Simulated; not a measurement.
Relaxation of a periodic cell of 23 atoms, Si8O14F (host SiO2, host structure P4_2/mnm, dopant F, one O atom removed), cell charge -1, to a largest force component of 0.03 eV/Å in at most 60 steps.

All numbers below come from DFT PBEsol, scalar-relativistic, plane waves, PAW. Settings: PAW set soft_1, cutoff 420 eV, k mesh 3x3x3, gaussian smearing 0.05 eV, no spin polarisation.

```xyz
23
Lattice="-4.1043 -4.1043 0.0000 4.1043 -4.1043 0.0000 0.0000 0.0000 5.2834" Properties=species:S:1:pos:R:3:forces:R:3
Si 0.000 -4.104 0.000 -0.75 -0.75 0.00
Si 2.052 -2.052 1.321 4.06 4.06 0.06
O 1.253 -2.851 0.000 -0.43 -0.43 0.00
O 0.799 -0.799 1.321 -0.80 0.30 -0.02
O -1.253 -5.357 0.000 0.35 0.35 0.00
O 3.305 -3.305 1.321 0.30 -0.80 -0.02
Si 0.000 -4.104 2.642 -5.07 -5.07 0.00
Si 2.052 -2.052 3.963 4.06 4.06 -0.06
O 0.799 -0.799 3.963 -0.80 0.30 0.02
F -2.851 -6.956 2.642 -4.25 -4.25 0.00
O 3.305 -3.305 3.963 0.30 -0.80 0.02
Si 0.000 0.000 0.000 0.00 0.00 0.00
Si -2.052 -2.052 1.321 -0.15 -0.15 -0.30
O -2.851 -2.851 0.000 -0.32 -0.32 0.00
O 0.799 -4.903 1.321 1.98 -0.56 -1.60
O -1.253 -1.253 0.000 0.32 0.32 0.00
O -0.799 -3.305 1.321 -0.56 1.98 -1.60
Si 0.000 0.000 2.642 0.35 0.35 0.00
Si -2.052 -2.052 3.963 -0.15 -0.15 0.30
O -2.851 -2.851 2.642 -0.14 -0.14 0.00
O 0.799 -4.903 3.963 1.98 -0.56 1.60
O -1.253 -1.253 2.642 0.23 0.23 0.00
O -0.799 -3.305 3.963 -0.56 1.98 1.60
```

Where does it end, and by what steps?

The forces met the threshold. Limits of this set-up: coarse k mesh, PAW files made for another functional, no spin, though dangling bonds at a vacancy may carry it, a small cell, in which the defect meets its images, charged cell in a uniform background, uncorrected. After 7 steps the energy has fallen by 4.303 eV; F10 moved furthest, 0.48 Å.

| step | energy less start (eV) | largest force component (eV/Å) | accepted |
| --- | --- | --- | --- |
| 0 | 0.0000 | 5.066 | yes |
| 1 | -2.1829 | 3.633 | yes |
| 2 | -3.9211 | 1.624 | yes |
| 3 | -4.2269 | 0.894 | yes |
| 4 | -4.2657 | 0.954 | yes |
| 5 | -4.3015 | 0.112 | yes |
| 6 | -4.3011 | 0.208 | no |
| 7 | -4.3025 | 0.021 | yes |

```xyz
23
Lattice="-4.1043 -4.1043 0.0000 4.1043 -4.1043 0.0000 0.0000 0.0000 5.2834" Properties=species:S:1:pos:R:3
Si 0.067 -4.037 0.000
Si 2.150 -1.955 1.448
O 1.297 -2.808 0.000
O 0.834 -0.769 1.344
O -1.216 -5.320 0.000
O 3.335 -3.270 1.344
Si -0.261 -4.365 2.642
Si 2.150 -1.955 3.836
O 0.834 -0.769 3.940
F -3.191 -7.295 2.642
O 3.335 -3.270 3.940
Si 0.032 0.032 0.000
Si -2.035 -2.035 1.311
O -2.853 -2.853 0.000
O 0.823 -4.950 1.265
O -1.207 -1.207 0.000
O -0.846 -3.281 1.265
Si 0.020 0.020 2.642
Si -2.035 -2.035 3.973
O -2.834 -2.834 2.642
O 0.823 -4.950 4.018
O -1.227 -1.227 2.642
O -0.846 -3.281 4.018
```

Whether the end is a true minimum wasn't checked by a vibrational analysis.

Run time: 56 s on 2 threads of Arm Neoverse V2, with other jobs on the host, peak memory 0.52 GiB.
